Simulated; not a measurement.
The system is CS2.

```
CELL_PARAMETERS angstrom
3.64579 -2.99431 0.00000
3.64579 2.99431 0.00000
0.00000 0.00000 9.85126
ATOMIC_POSITIONS crystal
S 0.18152 0.81848 0.88687
S 0.31848 0.68152 0.38687
S 0.68152 0.31848 0.61313
S 0.81848 0.18152 0.11313
C 0.50000 0.50000 0.50000
C 0.00000 0.00000 0.00000
```

The cell comes from a database or a generator and needn't be the stable form of this composition.

* Program: an electronic-structure code
* Task: relaxation of cell and atoms
* Functional: r2SCAN
* Potentials or basis: built-in PAW
* Cutoff: 500 eV (not typed: the program's choice for these potentials)
* k mesh: 6 × 6 × 3
* Occupations: fermi-dirac, width 0.05 eV
* Spin: no spin polarisation

At the start: volume 35.85 Å³/atom.

Problem. Where does the relaxation end?

Solution. It ends after 13 steps and the volume is 28.30 Å³/atom (-21.1 %); space group Cmce (No. 64, to 0.05 Å).

The path:
```tsv
step	energy change (eV)	largest force (eV/Å)	volume (Å³)
1	0.0000	0.2090	215.09
2	-0.0184	0.1011	207.29
3	-0.0656	0.2515	180.75
4	-0.0690	0.1984	179.00
5	-0.0766	0.0442	163.94
6	-0.0777	0.1126	170.94
7	-0.0786	0.0009	169.72
8	-0.0788	0.0098	168.94
9	-0.0789	0.0072	168.76
10	-0.0790	0.0050	169.30
11	-0.0791	0.0136	169.71
12	-0.0791	0.0028	169.81
13	-0.0750	0.0037	169.81
```

Final structure:
```cif
data_structure
_symmetry_space_group_name_H-M 'P 1'
_symmetry_Int_Tables_number 1
_cell_length_a 4.2114
_cell_length_b 4.2114
_cell_length_c 9.6628
_cell_angle_alpha 90.000
_cell_angle_beta 90.000
_cell_angle_gamma 82.226
_cell_volume 169.81
loop_
_atom_site_label
_atom_site_type_symbol
_atom_site_fract_x
_atom_site_fract_y
_atom_site_fract_z
_atom_site_occupancy
S1 S 0.18682 0.81318 0.88021 1
S2 S 0.31318 0.68682 0.38021 1
S3 S 0.68682 0.31318 0.61979 1
S4 S 0.81318 0.18682 0.11979 1
C1 C 0.50000 0.50000 0.50000 1
C2 C 0.00000 0.00000 0.00000 1
```

Caveat: the volume moved by over 15 %; the plane-wave basis is chosen anew once the cell has moved, so the energies of steps on either side of that aren't comparable; the PAW data sets come from PBE, with cores solved anew for the run's functional, which leaves a small shift of forces and pressure.

Cost: the r2SCAN cell relaxation behind this (6 atoms in its input) needed 35 s (wall time) on 2 threads of AMD EPYC 9R45 (Zen 5), with a peak memory of 0.93 GiB. Launch command: `dft run input.yaml --threads 2 --pin off --max-ram 5632MiB --backend cpu --events-out ev --progress --plain --runs-dir out`. The host was shared, so the time is rough. The program was a development build.
